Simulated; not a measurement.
# CH₇BCl₂OSi: reading failed and doubtful runs

Aim: try 3 inputs for CH₇BCl₂OSi as typed, read how each ends, and find what has to change.

The runs use an electronic-structure code, Gaussian basis; the settings change from run to run.

### Step 1. The relaxed structure

An earlier PBE0-D4 in a triple-zeta def2 set relaxation fixed the geometry.

SMILES `C[B-](Cl)(Cl)[OH+][SiH3]`, 13 atoms, charge 0, spin multiplicity 1.

Atoms are counted from 1 here; the program's logs count them from 0.

Bond lengths: C1–B2 1.575 Å, C1–H7 1.092 Å, C1–H8 1.095 Å, C1–H9 1.093 Å, B2–Cl3 1.847 Å, B2–Cl4 1.840 Å, B2–O5 1.621 Å, O5–Si6 1.730 Å, O5–H10 0.965 Å, Si6–H11 1.472 Å, Si6–H12 1.485 Å, Si6–H13 1.471 Å. Angles: B2–C1–H7 109.8°, B2–C1–H8 111.9°, B2–C1–H9 111.7°, H7–C1–H8 106.9°, H7–C1–H9 107.8°, H8–C1–H9 108.5°, C1–B2–Cl3 115.0°, C1–B2–Cl4 114.8°, C1–B2–O5 108.4°, Cl3–B2–Cl4 112.4°, Cl3–B2–O5 100.8°, Cl4–B2–O5 103.6°, B2–O5–Si6 122.2°, B2–O5–H10 109.8°, Si6–O5–H10 115.3°, O5–Si6–H11 111.1°, O5–Si6–H12 99.9°, O5–Si6–H13 108.5° and more.

### Step 2. Try 1

in.yaml

```yaml
crystal:
  periodic: [false, false, false]
  atoms:
    - {symbol: C, position_ang: [-1.594288, 0.296790, 1.265946]}
    - {symbol: B, position_ang: [-0.734601, -0.488659, 0.204864]}
    - {symbol: Cl, position_ang: [0.382342, -1.781045, 0.906657]}
    - {symbol: Cl, position_ang: [-1.675611, -1.093777, -1.256256]}
    - {symbol: O, position_ang: [0.347839, 0.534479, -0.434444]}
    - {symbol: Si, position_ang: [1.918572, 0.015559, -0.940266]}
    - {symbol: H, position_ang: [-2.328476, -0.373823, 1.718106]}
    - {symbol: H, position_ang: [-0.672964, 0.751274, 2.369218]}
    - {symbol: H, position_ang: [-0.972964, 0.701274, 2.069218]}
    - {symbol: H, position_ang: [-0.095868, 1.149025, -1.032360]}
    - {symbol: H, position_ang: [1.839938, -1.234974, -1.711963]}
    - {symbol: H, position_ang: [2.290500, 1.149384, -1.824050]}
    - {symbol: H, position_ang: [2.796048, -0.029624, 0.238963]}
basis:
  gaussian: {orbitals: def2-SVP}
hamiltonian: {xc: {name: B3LYP}, dispersion: d3bj}
scf: {lower_state_search: full}
```

Run with:

```console
$ dft run in.yaml --threads 4 --pin off --events-out ev --progress --plain --max-ram 11315MiB
```

Log:

```text
Functional definition: B3LYP
  name "B3LYP"
  cite "Stephens, Devlin, Chabalowski & Frisch, J. Phys. Chem. 98, 11623 (1994) doi:10.1021/j100096a001"
  cite "Becke, Phys. Rev. A 38, 3098 (1988) doi:10.1103/PhysRevA.38.3098"
  cite "Lee, Yang & Parr, Phys. Rev. B 37, 785 (1988) doi:10.1103/PhysRevB.37.785"
  cite "Vosko, Wilk & Nusair, Can. J. Phys. 58, 1200 (1980) doi:10.1139/p80-159"
  parameter a0 = 0.2
  parameter ax = 0.72
  parameter ac = 0.81
  exchange = (1 - a0 - ax)*slater_x + ax*b88_x + a0*exact_x
  correlation = (1 - ac)*vwn_rpa_c + ac*lyp_c
1260 factors; integrals over basis functions are off by at most 1.2e-3 eV
mean field evaluation 1: about -36771.9024 eV, gradient 5.2e1 eV
mean field evaluation 2: about -36772.1336 eV, gradient 5.2e1 eV
mean field evaluation 4: about -36777.8347 eV, gradient 8.5e0 eV
mean field evaluation 8: about -36777.9977 eV, gradient 7.8e-1 eV
mean field evaluation 16: about -36777.9992 eV, gradient 2.2e-4 eV
mean field -36777.99922262 eV, -1351.5665424079 hartree, gradient 1.1e-5 eV, S^2 0.000000; 0 other end points of the search recorded, 0 dependent functions left out
reference -36777.99950599 eV, -1351.5665528216 hartree; 37, 37 occupied and 94, 94 virtual orbitals, 1260 factors
Total energy: -36778.69687445 eV, -1351.5921806399 hartree
```

Run time: 2.2 s. Hardware: 4 threads of Arm Neoverse V1, shared host; peak memory 0.31 GiB.

What is wrong: The run converged, but a converged run isn't a right one. One atom was put on top of another. The shortest distance is 0.43 Å (H8–H9), against 0.97 Å in the relaxed molecule. Its energy is no property of the relaxed molecule. Fix: restore the atom's position.

### Step 3. Try 2

in.yaml

```yaml
crystal:
  periodic: [false, false, false]
  atoms:
    - {symbol: C, position_ang: [-1.992860, 0.370988, 1.582432]}
    - {symbol: B, position_ang: [-0.918252, -0.610823, 0.256080]}
    - {symbol: Cl, position_ang: [0.477928, -2.226306, 1.133321]}
    - {symbol: Cl, position_ang: [-2.094514, -1.367221, -1.570321]}
    - {symbol: O, position_ang: [0.434799, 0.668099, -0.543055]}
    - {symbol: Si, position_ang: [2.398215, 0.019449, -1.175332]}
    - {symbol: H, position_ang: [-2.910595, -0.467279, 2.147632]}
    - {symbol: H, position_ang: [-2.691164, 1.400739, 1.012859]}
    - {symbol: H, position_ang: [-1.216204, 0.876593, 2.586523]}
    - {symbol: H, position_ang: [-0.119836, 1.436281, -1.290450]}
    - {symbol: H, position_ang: [2.299922, -1.543717, -2.139954]}
    - {symbol: H, position_ang: [2.863125, 1.436730, -2.280063]}
    - {symbol: H, position_ang: [3.495060, -0.037030, 0.298704]}
basis:
  gaussian: {orbitals: 6-31G}
magnetization: {spin_polarized: true, initial_magnetization: 1}
hamiltonian: {xc: {name: B3LYP}, dispersion: d3bj}
output: {forces: true}
```

Same command.

Log:

```text
Error: a molecule whose nuclei and cores have a total charge of 74 cannot have a net charge of 0 together with 1 unpaired electrons
```

It took 0.05 s on 4 threads of Arm Neoverse V1, shared host.

What is wrong: The program refused the input. The number of unpaired electrons doesn't fit the electron count. Its coordinates are also moved off the relaxed structure (shortest distance 1.21 Å, against 0.97 Å), and have to be restored too. Fix: make charge and initial_magnetization agree: an even electron count takes an even number of unpaired electrons.

### Step 4. Try 3

in.yaml

```yaml
crystal:
  periodic: [false, false, false]
  atoms:
    - {symbol: C, position_ang: [-1.594288, 0.296790, 1.265946]}
    - {symbol: B, position_ang: [-0.734601, -0.488659, 0.204864]}
    - {symbol: Cl, position_ang: [0.382342, -1.781045, 0.906657]}
    - {symbol: Cl, position_ang: [-1.675611, -1.093777, -1.256256]}
    - {symbol: O, position_ang: [0.347839, 0.534479, -0.434444]}
    - {symbol: Si, position_ang: [1.918572, 0.015559, -0.940266]}
    - {symbol: H, position_ang: [-2.328476, -0.373823, 1.718106]}
    - {symbol: H, position_ang: [-2.152931, 1.120591, 0.810287]}
    - {symbol: H, position_ang: [-0.972964, 0.701274, 2.069218]}
    - {symbol: H, position_ang: [-0.095868, 1.149025, -1.032360]}
    - {symbol: H, position_ang: [1.839938, -1.234974, -1.711963]}
    - {symbol: H, position_ang: [2.290500, 1.149384, -1.824050]}
    - {symbol: H, position_ang: [2.796048, -0.029624, 0.238963]}
basis:
  gaussian: {orbitals: LANL2DZ, nuclear_model: gaussian}
hamiltonian: {xc: {name: LC-wPBE}}
output: {forces: true}
```

The command is unchanged.

Log:

```text
Error: <dir> can't be read: No such file or directory (os error 2)
```

It took 0.05 s on 4 threads of Arm Neoverse V1, shared host.

What is wrong: Nothing was computed: the input was turned down at the start. Its message: «<dir> can't be read: No such file or directory (os error 2)» The program finds no basis under the name given. Fix: name a listed orbital basis.

### Step 5. How the tries ended

```
try            level      ended                                                            cause    time
  1   B3LYP/def2-SVP  converged                               one atom was put on top of another   2.2 s
  2      B3LYP/6-31G    refused  the number of unpaired electrons doesn't fit the electron count  0.05 s
  3  LC-wPBE/LANL2DZ    refused                  the program finds no basis under the name given  0.05 s
```

In words: 1 converged, 2 refused. A refusal costs next to no computing time. The dangerous case is the input that converges on a wrong geometry, charge, spin, basis or grid: often only a look at the input shows it.
